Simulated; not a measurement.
# Lu2Mo3: one candidate of a structure search, part 2 of 3

Where does this trial cell of Lu2Mo3 go when cell and atoms are let free?

DFT PBE, scalar-relativistic, plane waves, PAW. The steps go on from the part before.

## 3. A loose first relaxation

input.yaml

```yaml
crystal:
  lattice:
    - [4.66328696, 0.0, 0.0]
    - [0.0, 4.66328696, 0.0]
    - [0.0, 0.0, 4.66328696]
  atoms:
    - { symbol: Lu, position: [0.5, 0.5, 0.5] }
    - { symbol: Lu, position: [0.0, 0.0, 0.0] }
    - { symbol: Mo, position: [0.5, 0.0, 0.0] }
    - { symbol: Mo, position: [0.0, 0.5, 0.0] }
    - { symbol: Mo, position: [0.0, 0.0, 0.5] }
basis:
  ecutwfc: 420
kpoints:
  mp_grid: { grid: [4, 4, 4] }
hamiltonian:
  xc: pbe
scf:
  occupations: { method: gaussian, width: 0.1 }
  lower_state_search: "off"
output:
  forces: true
  stress: true
  eigenvalues: true
relax:
  adjacent_minimum: "off"
  f_tol: 0.04
  max_steps: 70
  cell: { stress_tol: 0.4 }
```

The run is started by

```console
dft run input.yaml --threads 1 --pin off --max-ram 2048MiB --backend cpu --events-out ev --progress --plain --runs-dir out
```

Output:

```text
Warning: RAYON_NUM_THREADS=1 ignored (pool sized by the plan → 1); use --threads N
Engine: dft, x86_64-unknown-linux-gnu
Pseudopotentials: kind: paw
Pseudopotential: Lu, paw, valence charge 25, recommended cutoff 420 eV (normal), Lu.paw
Pseudopotential: Mo, paw, valence charge 14, recommended cutoff 420 eV (normal), Mo.paw
Functional definition: PBE
  parameter kappa = 0.804
  parameter beta = 0.06672455060314922
  exchange = pbe_x(kappa = kappa, mu = beta*pi^2/3)
  correlation = pbe_c(beta = beta)
Crystal: 5 atoms, lattice volume = 101.409 Å³
Basis set: ecut = 420 eV, 1935 PW (Γ), exchange–correlation on 64×64×64 points (8 copies of the dense FFT grid, shifted against one another)
Bands: 56, of which v1, the nominal top of the filled ones, is band 46 counted from 1 (45 counted from 0)
Symmetry: 48 space group operations
Space group: Pm-3m (ITA 221), of the structure as read, at distance tolerance 4.7e-5 Å
k-points: 10 of 64
Non-local potential: Lu, projectors of the file, l = 0: 3, l = 1: 2, l = 2: 2, l = 3: 3
Non-local potential: Mo, projectors of the file, l = 0: 3, l = 1: 2, l = 2: 2, l = 3: 1
PAW form: soft (Blöchl's): semilocal exchange-correlation on the pseudo side does not see the compensation charge
PAW one-centre angular grid: Lu, 590 points (default); XC on 64 Gauss nodes
PAW one-centre angular grid: Mo, 590 points (default); XC on 64 Gauss nodes
Initial density: superposition of atomic densities (neutral atoms: chi_scale 0, normalization atom), corrected by the library's trained network
Initial wavefunctions: pseudopotential atomic-orbital guess
Functional: x = pbe(κ = 0.804, μ = 0.2195149727645171), c = pbe(β = 0.06672455060314922)
SCF iter   1: F=—  HF=-44323.585907 eV  |F-HF|=—  |Δ(HF+E_count)|=         —  Δρ=9.73e-3  dr2=4.22e-2  ethr=1.77e-3  ⟨swp⟩=6.1  Hψ=2497  notcnv=0
preconditioner: auto → Kerker (q_TF=auto, 2.684 Å⁻¹)  [metal: Δε(μ)=0.020 eV  Ē_g=9.552 eV  σ=0.100 eV  W_gap=0.11  n_scr=26 (ndim 8)  ℏωp=29.5 eV  f_vac=0.000  D(μ)=8.75/eV (n_scr^D=92)]
SCF iter   2: F=—  HF=-44323.575757 eV  |F-HF|=—  |Δ(HF+E_count)|=   1.02e-2  Δρ=4.46e-3  dr2=8.78e-3  ethr=4.58e-5  ⟨swp⟩=2.0  Hψ=1147  notcnv=0  defer=7
SCF iter   3: F=—  HF=-44323.575458 eV  |F-HF|=—  |Δ(HF+E_count)|=   2.99e-4  Δρ=2.27e-3  dr2=3.38e-3  ethr=9.54e-6  ⟨swp⟩=2.3  Hψ=990  notcnv=0  defer=7
SCF iter   4: F=—  HF=-44323.574980 eV  |F-HF|=—  |Δ(HF+E_count)|=   4.78e-4  Δρ=4.90e-4  dr2=2.37e-4  ethr=3.67e-6  ⟨swp⟩=2.1  Hψ=879  notcnv=0  defer=7
SCF iter   5: F=—  HF=-44323.575021 eV  |F-HF|=—  |Δ(HF+E_count)|=   4.13e-5  Δρ=2.14e-4  dr2=5.01e-5  ethr=2.58e-7  ⟨swp⟩=3.1  Hψ=1159  notcnv=0  defer=7
SCF iter   6: F=—  HF=-44323.574999 eV  |F-HF|=—  |Δ(HF+E_count)|=   2.19e-5  Δρ=1.55e-4  dr2=2.52e-5  ethr=5.45e-8  ⟨swp⟩=3.0  Hψ=1073  notcnv=0  defer=4
SCF iter   7: F=—  HF=-44323.575024 eV  |F-HF|=—  |Δ(HF+E_count)|=   2.48e-5  Δρ=5.31e-5  dr2=3.31e-6  ethr=2.74e-8  ⟨swp⟩=3.0  Hψ=1043  notcnv=0  defer=1
SCF iter   8: F=—  HF=-44323.575024 eV  |F-HF|=—  |Δ(HF+E_count)|=   7.44e-8  Δρ=1.69e-5  dr2=3.60e-7  ethr=3.60e-9  ⟨swp⟩=3.1  Hψ=1045  notcnv=0  defer=1
SCF iter   9: F=-44323.575024 eV  HF=-44323.575024 eV  |F-HF|=1.67e-8  |Δ(HF+E_count)|=   5.88e-8  Δρ=7.06e-6  dr2=4.73e-8  ethr=1.09e-10  ⟨swp⟩=12.2  Hψ=3487  notcnv=0
SCF 1 converged in 9 iterations: F = -44323.575024 eV  dr2 = 4.73e-8
relax step   1: F+E_penalty+E_count = -44323.57502394 eV  Δ(F+E_penalty+E_count) = +0.000e0 eV  max|allowed force component| = 7.815e-29 eV/Å  Δτ_max = 0.0000 Å  P = +14.306 GPa  Ω = 101.409 Å³  (9 SCF iters, dr2 threshold 1.00e-7 eV, accepted)
Crystal: 5 atoms, lattice volume = 116.975 Å³
Basis set: ecut = 420 eV, 2301 PW (Γ), exchange–correlation on 64×64×64 points (8 copies of the dense FFT grid, shifted against one another)
Initial density: handed on by an earlier stage of this run
Initial wavefunctions: those handed on with the density
iter 1 solved again at ethr=9.20e-4 eV; its pass at ethr=3.10e-3 eV (dr2=8.46e-1 eV) is discarded
SCF iter   1: F=—  HF=-44324.228966 eV  |F-HF|=—  |Δ(HF+E_count)|=         —  Δρ=1.87e-2  dr2=8.55e-1  ethr=9.20e-4  ⟨swp⟩=2.0  Hψ=4040  notcnv=0
preconditioner: auto → Kerker (q_TF=auto, 2.621 Å⁻¹)  [metal: Δε(μ)=0.048 eV  Ē_g=8.981 eV  σ=0.100 eV  W_gap=0.27  n_scr=32 (ndim 8)  ℏωp=27.5 eV  f_vac=0.000  D(μ)=10.85/eV (n_scr^D=146)]
SCF iter   2: F=—  HF=-44324.079241 eV  |F-HF|=—  |Δ(HF+E_count)|=   1.50e-1  Δρ=9.82e-3  dr2=2.51e-1  ethr=9.20e-4  ⟨swp⟩=2.2  Hψ=757  notcnv=0
SCF iter   3: F=—  HF=-44324.031646 eV  |F-HF|=—  |Δ(HF+E_count)|=   4.76e-2  Δρ=2.89e-3  dr2=1.03e-2  ethr=2.73e-4  ⟨swp⟩=3.5  Hψ=1103  notcnv=0
SCF iter   4: F=—  HF=-44324.030600 eV  |F-HF|=—  |Δ(HF+E_count)|=   1.05e-3  Δρ=1.74e-3  dr2=3.42e-3  ethr=1.12e-5  ⟨swp⟩=3.3  Hψ=1521  notcnv=0  defer=6
SCF iter   5: F=—  HF=-44324.026816 eV  |F-HF|=—  |Δ(HF+E_count)|=   3.78e-3  Δρ=8.03e-4  dr2=7.65e-4  ethr=3.72e-6  ⟨swp⟩=3.2  Hψ=1202  notcnv=0  defer=6
SCF iter   6: F=—  HF=-44324.026646 eV  |F-HF|=—  |Δ(HF+E_count)|=   1.70e-4  Δρ=3.01e-4  dr2=9.66e-5  ethr=8.32e-7  ⟨swp⟩=3.0  Hψ=1253  notcnv=0  defer=7
SCF iter   7: F=—  HF=-44324.026846 eV  |F-HF|=—  |Δ(HF+E_count)|=   2.00e-4  Δρ=1.81e-4  dr2=6.03e-5  ethr=1.05e-7  ⟨swp⟩=3.1  Hψ=1393  notcnv=0  defer=7
SCF iter   8: F=—  HF=-44324.026827 eV  |F-HF|=—  |Δ(HF+E_count)|=   1.90e-5  Δρ=4.30e-5  dr2=2.29e-6  ethr=6.56e-8  ⟨swp⟩=3.0  Hψ=1181  notcnv=0  defer=7
SCF iter   9: F=—  HF=-44324.026828 eV  |F-HF|=—  |Δ(HF+E_count)|=   9.68e-7  Δρ=2.39e-5  dr2=9.24e-7  ethr=5.43e-10  ⟨swp⟩=13.5  Hψ=3874  notcnv=0
SCF iter  10: F=-44324.026828 eV  HF=-44324.026828 eV  |F-HF|=4.06e-8  |Δ(HF+E_count)|=   1.40e-7  Δρ=5.75e-6  dr2=5.00e-8  ethr=5.43e-10  ⟨swp⟩=6.0  Hψ=2429  notcnv=0
SCF 2 converged in 10 iterations: F = -44324.026828 eV  dr2 = 5.00e-8
relax step   2: F+E_penalty+E_count = -44324.02682791 eV  Δ(F+E_penalty+E_count) = -4.518e-1 eV  max|allowed force component| = 4.205e-29 eV/Å  Δτ_max = 0.0000 Å  P = -2.760 GPa  Ω = 116.975 Å³  energy of the carried Pulay correction = -5.912e-3 eV  (10 SCF iters, dr2 threshold 5.00e-7 eV, accepted)
Crystal: 5 atoms, lattice volume = 114.143 Å³
Basis set: ecut = 420 eV, 2205 PW (Γ), exchange–correlation on 64×64×64 points (8 copies of the dense FFT grid, shifted against one another)
iter 1 solved again at ethr=3.47e-5 eV; its pass at ethr=3.10e-3 eV (dr2=3.19e-2 eV) is discarded
SCF iter   1: F=—  HF=-44324.062861 eV  |F-HF|=—  |Δ(HF+E_count)|=         —  Δρ=3.26e-3  dr2=2.49e-2  ethr=3.47e-5  ⟨swp⟩=3.1  Hψ=3487  notcnv=0
preconditioner: auto → Kerker (q_TF=auto, 2.632 Å⁻¹)  [metal: Δε(μ)=0.049 eV  Ē_g=9.334 eV  σ=0.100 eV  W_gap=0.26  n_scr=32 (ndim 8)  ℏωp=27.8 eV  f_vac=0.000  D(μ)=9.31/eV (n_scr^D=92)]
SCF iter   2: F=—  HF=-44324.058442 eV  |F-HF|=—  |Δ(HF+E_count)|=   4.42e-3  Δρ=1.66e-3  dr2=6.87e-3  ethr=2.71e-5  ⟨swp⟩=2.0  Hψ=706  notcnv=0
SCF iter   3: F=—  HF=-44324.057223 eV  |F-HF|=—  |Δ(HF+E_count)|=   1.22e-3  Δρ=5.15e-4  dr2=3.26e-4  ethr=7.47e-6  ⟨swp⟩=2.4  Hψ=1008  notcnv=0
SCF iter   4: F=—  HF=-44324.057432 eV  |F-HF|=—  |Δ(HF+E_count)|=   2.09e-4  Δρ=3.15e-4  dr2=1.08e-4  ethr=3.54e-7  ⟨swp⟩=3.3  Hψ=1403  notcnv=0
SCF iter   5: F=—  HF=-44324.057297 eV  |F-HF|=—  |Δ(HF+E_count)|=   1.35e-4  Δρ=1.84e-4  dr2=4.24e-5  ethr=1.17e-7  ⟨swp⟩=3.4  Hψ=1290  notcnv=0
SCF iter   6: F=—  HF=-44324.057287 eV  |F-HF|=—  |Δ(HF+E_count)|=   1.02e-5  Δρ=3.79e-5  dr2=2.00e-6  ethr=4.61e-8  ⟨swp⟩=3.4  Hψ=1194  notcnv=0
SCF iter   7: F=—  HF=-44324.057287 eV  |F-HF|=—  |Δ(HF+E_count)|=   3.27e-7  Δρ=4.47e-5  dr2=3.41e-6  ethr=5.43e-10  ⟨swp⟩=12.3  Hψ=3952  notcnv=0
SCF iter   8: F=-44324.057286 eV  HF=-44324.057286 eV  |F-HF|=7.53e-8  |Δ(HF+E_count)|=   9.74e-7  Δρ=7.83e-6  dr2=6.85e-8  ethr=5.43e-10  ⟨swp⟩=5.9  Hψ=3407  notcnv=0
SCF 3 converged in 8 iterations: F = -44324.057286 eV  dr2 = 6.85e-8
relax step   3: F+E_penalty+E_count = -44324.05728555 eV  Δ(F+E_penalty+E_count) = -3.046e-2 eV  max|allowed force component| = 2.460e-29 eV/Å  Δτ_max = 0.0000 Å  P = -0.522 GPa  Ω = 114.143 Å³  energy of the carried Pulay correction = -4.900e-3 eV  (8 SCF iters, dr2 threshold 5.00e-7 eV, accepted)
Crystal: 5 atoms, lattice volume = 113.501 Å³
iter 1 solved again at ethr=1.42e-6 eV; its pass at ethr=3.10e-3 eV (dr2=1.31e-3 eV) is discarded
SCF iter   1: F=—  HF=-44324.058619 eV  |F-HF|=—  |Δ(HF+E_count)|=         —  Δρ=7.31e-4  dr2=1.27e-3  ethr=1.42e-6  ⟨swp⟩=3.2  Hψ=2970  notcnv=0
preconditioner: auto → Kerker (q_TF=auto, 2.634 Å⁻¹)  [metal: Δε(μ)=0.064 eV  Ē_g=9.298 eV  σ=0.100 eV  W_gap=0.32  n_scr=32 (ndim 8)  ℏωp=27.9 eV  f_vac=0.000  D(μ)=9.47/eV (n_scr^D=92)]
SCF iter   2: F=—  HF=-44324.058399 eV  |F-HF|=—  |Δ(HF+E_count)|=   2.19e-4  Δρ=3.79e-4  dr2=3.58e-4  ethr=1.38e-6  ⟨swp⟩=2.0  Hψ=678  notcnv=0
SCF iter   3: F=—  HF=-44324.058521 eV  |F-HF|=—  |Δ(HF+E_count)|=   1.22e-4  Δρ=1.14e-4  dr2=1.57e-5  ethr=3.90e-7  ⟨swp⟩=2.3  Hψ=999  notcnv=0
SCF iter   4: F=—  HF=-44324.058516 eV  |F-HF|=—  |Δ(HF+E_count)|=   5.14e-6  Δρ=7.77e-5  dr2=5.89e-6  ethr=1.71e-8  ⟨swp⟩=3.3  Hψ=1420  notcnv=0
SCF iter   5: F=—  HF=-44324.058514 eV  |F-HF|=—  |Δ(HF+E_count)|=   2.56e-6  Δρ=3.75e-5  dr2=1.34e-6  ethr=6.40e-9  ⟨swp⟩=3.0  Hψ=1069  notcnv=0
SCF iter   6: F=-44324.058513 eV  HF=-44324.058513 eV  |F-HF|=4.76e-7  |Δ(HF+E_count)|=   6.11e-7  Δρ=1.69e-5  dr2=4.84e-7  ethr=5.43e-10  ⟨swp⟩=10.3  Hψ=3504  notcnv=0
SCF 4 converged in 6 iterations: F = -44324.058513 eV  dr2 = 4.84e-7
relax step   4: F+E_penalty+E_count = -44324.05851261 eV  Δ(F+E_penalty+E_count) = -1.227e-3 eV  max|allowed force component| = 3.134e-29 eV/Å  Δτ_max = 0.0000 Å  P = +0.028 GPa  Ω = 113.501 Å³  energy of the carried Pulay correction = -4.667e-3 eV  (6 SCF iters, dr2 threshold 5.00e-7 eV, accepted)
Basis set: ecut = 420 eV, 2205 PW (Γ), exchange–correlation on 72×72×72 points (8 copies of the dense FFT grid, shifted against one another)
Initial wavefunctions: pseudopotential atomic-orbital guess (no wavefunctions were taken with the density)
iter 1 solved again at ethr=9.90e-8 eV; its pass at ethr=3.10e-3 eV (dr2=9.11e-5 eV) is discarded
SCF iter   1: F=—  HF=-44324.063311 eV  |F-HF|=—  |Δ(HF+E_count)|=         —  Δρ=2.57e-4  dr2=6.71e-6  ethr=9.90e-8  ⟨swp⟩=5.0  Hψ=4839  notcnv=0
preconditioner: auto → Kerker (q_TF=auto, 2.634 Å⁻¹)  [metal: Δε(μ)=0.066 eV  Ē_g=9.288 eV  σ=0.100 eV  W_gap=0.33  n_scr=32 (ndim 8)  ℏωp=27.9 eV  f_vac=0.000  D(μ)=9.51/eV (n_scr^D=122)]
SCF iter   2: F=—  HF=-44324.063406 eV  |F-HF|=—  |Δ(HF+E_count)|=   9.55e-5  Δρ=1.45e-4  dr2=5.40e-6  ethr=7.30e-9  ⟨swp⟩=3.0  Hψ=1182  notcnv=0
SCF iter   3: F=—  HF=-44324.063423 eV  |F-HF|=—  |Δ(HF+E_count)|=   1.71e-5  Δρ=9.37e-5  dr2=1.39e-6  ethr=5.86e-9  ⟨swp⟩=2.9  Hψ=999  notcnv=0
SCF iter   4: F=—  HF=-44324.063438 eV  |F-HF|=—  |Δ(HF+E_count)|=   1.51e-5  Δρ=1.88e-5  dr2=1.22e-7  ethr=1.51e-9  ⟨swp⟩=2.1  Hψ=1006  notcnv=0
SCF iter   5: F=—  HF=-44324.063439 eV  |F-HF|=—  |Δ(HF+E_count)|=   3.01e-7  Δρ=4.95e-6  dr2=2.21e-8  ethr=1.33e-10  ⟨swp⟩=2.9  Hψ=1229  notcnv=0
SCF iter   6: F=-44324.063439 eV  HF=-44324.063439 eV  |F-HF|=1.06e-9  |Δ(HF+E_count)|=   9.44e-9  Δρ=1.75e-6  dr2=1.81e-9  ethr=3.48e-12  ⟨swp⟩=6.6  Hψ=3662  notcnv=0
SCF 5 converged in 6 iterations: F = -44324.063439 eV  dr2 = 1.81e-9
relax step   5: F+E_penalty+E_count = -44324.06343864 eV  Δ(F+E_penalty+E_count) = -4.926e-3 eV  max|allowed force component| = 1.984e-29 eV/Å  Δτ_max = 0.0000 Å  P = +0.040 GPa  Ω = 113.501 Å³  stress off target by 3.98e-2 GPa  SCF on the basis re-selected at this cell (its energy is not comparable with the rows above)  (6 SCF iters)
basis re-selected at this cell: Δ(F+E_penalty+E_count) = -4.926e-3 eV, ΔP = +0.012 GPa vs the last step (what re-selecting the basis moved, of the pressure what is left beyond the Pulay correction that the steps carried, after the strain that the cell walked since its last selection, with what the two solves' SCF thresholds leave and, on support functions, any second-order correction that the steps lacked; it is no measure of the basis error at this ecutwfc). The dense FFT grid was sized anew with the basis: this SCF ran on 36×36×36 points, the steps before it on 32×32×32, so part of this shift can come from that change (see relax.cell in the input reference). This SCF's stress stands 3.98e-2 GPa from its target on what of the cell is left free (relax.cell.stress_tol is 4.00e-1 GPa) and its largest allowed force component is 1.98e-29 eV/Å (relax.f_tol is 4.00e-2 eV/Å): within both
SCF converged after 6 iterations
Free energy (F): -44324.063439 eV
Harris-Foulkes:  -44324.063439 eV  (|F-HF|=1.06e-9)
Internal energy: -44324.015877 eV  (E = F + TS)
E sigma→0 (E₀):  -44324.039658 eV
Entropy (-TS):   -0.047562 eV (-9.512 meV/atom)
Fermi energy:    14.868356 eV
--- Per-component energies (eV) ---
  E_band       = -325.336609
  E_kinetic    = 2171.479245
  E_local      = -17570.619118  (includes V_loc(G=0)·N_el)
  E_nonlocal   = 1587.927133
  E_hartree    = 7211.389250
  E_xc         = -985.202388
  E_vxc        = -1201.437372  (∫ρ·V_xc dr)
  E_paw        = -24356.192123  (= ΣΔE_a)
  E_vpaw       = 264.532935  (= ΣTr[D̂ρ^β])
  E_aug_tail   = 0.000190  (compensation charges beyond the density's cutoff)
  E_ewald      = -12382.798064
  E_smearing   = -0.047562  (= −TS)
  E_closure    = 0.000000  (closes the sum)
  Σ components = -44324.063439   (vs F -44324.063439, Δ=0.00e0)
--- Forces (eV/Å), atoms counted from 1 ---
  atom   1  Lu    -0.00000000     0.00000000     0.00000000
  atom   2  Lu     0.00000000    -0.00000000    -0.00000000
  atom   3  Mo    -0.00000000    -0.00000000     0.00000000
  atom   4  Mo     0.00000000    -0.00000000     0.00000000
  atom   5  Mo    -0.00000000     0.00000000    -0.00000000
  max |Σ_I F_I| component: 1.65e-29 eV/Å
--- Stress (GPa, compression-positive) ---
        0.039825       0.000000       0.000000
        0.000000       0.039825      -0.000000
        0.000000      -0.000000       0.039825
  P = ⅓ Tr σ = 0.0398 GPa (0.398 kbar)
--- Band table (eV; the first three rows and the last of 10) ---
  k-point 0: bands = ["-45.8423", "-45.8002", "-45.8002", "-41.5373", "-39.6439", "-20.2602", "-20.2602", "-20.2602", "-19.8673", "-19.8673", "-19.8673", "-19.8648", "-19.8648", "-19.8648", "-12.1481", "-12.1481", "-12.1481", "-10.2970", "-10.2970", "-10.2970", "9.3904", "9.7481", "9.7481", "9.7481", "9.7514", "9.7514", "9.7514", "9.7519", "11.1937", "11.1937", "11.1937", "11.2036", "11.2036", "11.2036", "11.2381", "11.3352", "11.3352", "11.3352", "12.3658", "12.3658", "12.5721", "12.8173", "12.8173", "14.5857", "14.5857", "14.5857", "16.5457", "16.5457", "16.5457", "16.6280", "16.9489", "16.9489", "16.9489", "17.9647", "17.9647", "19.6811"]
  k-point 1: bands = ["-45.8363", "-45.8036", "-45.8001", "-41.5373", "-39.6530", "-20.2533", "-20.2533", "-20.1515", "-19.8734", "-19.8724", "-19.8724", "-19.8679", "-19.8657", "-19.8657", "-12.1522", "-12.1487", "-12.1487", "-10.5411", "-10.3039", "-10.3039", "9.7453", "9.7471", "9.7474", "9.7474", "9.7474", "9.7507", "9.7507", "9.9287", "11.0874", "11.1075", "11.1075", "11.1919", "11.1980", "11.1980", "11.2256", "11.4613", "11.8155", "11.8155", "12.2728", "12.5971", "12.8502", "13.0102", "13.7492", "14.3524", "14.7640", "14.7640", "15.2463", "15.2463", "15.6197", "16.1838", "16.5467", "17.3456", "17.3456", "18.0108", "18.0761", "19.6202"]
  k-point 2: bands = ["-45.8283", "-45.8090", "-45.8001", "-41.5373", "-39.6622", "-20.2462", "-20.2462", "-20.0256", "-19.8958", "-19.8787", "-19.8787", "-19.8685", "-19.8657", "-19.8657", "-12.1563", "-12.1494", "-12.1494", "-10.7838", "-10.3108", "-10.3108", "9.7426", "9.7431", "9.7438", "9.7467", "9.7467", "9.7502", "9.7502", "10.9361", "11.0860", "11.0860", "11.1324", "11.1830", "11.1976", "11.1976", "11.2210", "11.4542", "11.5956", "12.4373", "12.4373", "12.6974", "13.0168", "13.5441", "14.1080", "14.2246", "14.2246", "14.3641", "15.0504", "15.0504", "15.4558", "16.0160", "16.5477", "17.0396", "17.0396", "17.8867", "18.1008", "18.8139"]
  k-point 9: bands = ["-45.8089", "-45.8089", "-45.8089", "-41.5373", "-39.6991", "-20.0474", "-20.0143", "-20.0143", "-19.9386", "-19.9386", "-19.9386", "-19.8206", "-19.8206", "-19.8206", "-12.1516", "-12.1516", "-12.1516", "-10.8143", "-10.8143", "-10.8143", "9.7483", "9.7500", "9.7500", "9.7500", "9.7508", "9.7508", "9.7508", "10.9226", "10.9226", "10.9226", "11.0600", "11.0600", "11.0600", "11.1045", "12.1050", "12.5461", "12.5461", "12.5461", "14.2964", "14.2964", "14.2964", "14.3439", "14.3439", "14.3439", "15.1970", "15.1970", "15.4418", "15.4418", "15.4418", "15.8302", "16.4690", "16.4690", "16.4690", "17.9349", "17.9349", "17.9349"]
--- Relaxed structure (4 steps of the walk, 4 accepted, 1 SCFs on fresh bases) ---
  F+E_penalty+E_count = -44324.06343864 eV   max|allowed force component| = 1.984e-29 eV/Å   (the final SCF, on the basis selected at the relaxed cell)
  cell:  # Å, volume = 113.5015 Å³
    - [4.841729275028708, 1.9259299443872355e-33, -1.4123486258839729e-33]
    - [8.9876730738071e-34, 4.841729275028708, 0.0]
    - [-1.0271626370065259e-33, 0.0, 4.841729275028708]
  atoms:
    - { symbol: Lu, position: [0.5, 0.5, 0.5] }
    - { symbol: Lu, position: [3.785818452771142e-36, -5.162479708459452e-37, -1.7208265693435394e-37] }
    - { symbol: Mo, position: [0.5, 3.4416531382265376e-37, 2.5812398541600882e-37] }
    - { symbol: Mo, position: [-1.3422447241482014e-35, 0.5, -1.462702584017524e-36] }
    - { symbol: Mo, position: [-6.539140963885594e-36, -9.46454613145442e-37, 0.5] }
```

Wall time 27 s (1 thread of Intel Xeon Platinum 8259CL at 2.50GHz (Skylake/Cascade Lake), shared host); peak memory 0.48 GiB.

Relaxation path:

| step | energy from step 1 (eV/cell) | largest force component (eV/Å) | pressure (GPa) | volume (Å³) |
| --- | --- | --- | --- | --- |
| 1 | 0.0000 | 0.0000 | 14.31 | 101.41 |
| 2 | -0.4518 | 0.0000 | -2.76 | 116.97 |
| 3 | -0.4823 | 0.0000 | -0.52 | 114.14 |
| 4 | -0.4835 | 0.0000 | 0.03 | 113.50 |
| 5 | -0.4884 | 0.0000 | 0.04 | 113.50 |

Step 1 is the start. Step 5 repeats the geometry before it on a plane-wave basis chosen anew for that cell, so its energy need not be comparable with the rows above.

|  | before | after | change |
| --- | --- | --- | --- |
| a (Å) | 4.663 | 4.842 | +3.8 % |
| b (Å) | 4.663 | 4.842 | +3.8 % |
| c (Å) | 4.663 | 4.842 | +3.8 % |
| volume (Å³/atom) | 20.28 | 22.70 | +11.9 % |
| shortest distance (Å) | 2.332 | 2.421 | +3.8 % |
| space group (0.01 Å) | Pm-3m | Pm-3m | same |

Forces and stress were held to the start's 48 operations: a distortion of lower symmetry was not tested.

(Part 2 of 3 ends here.)
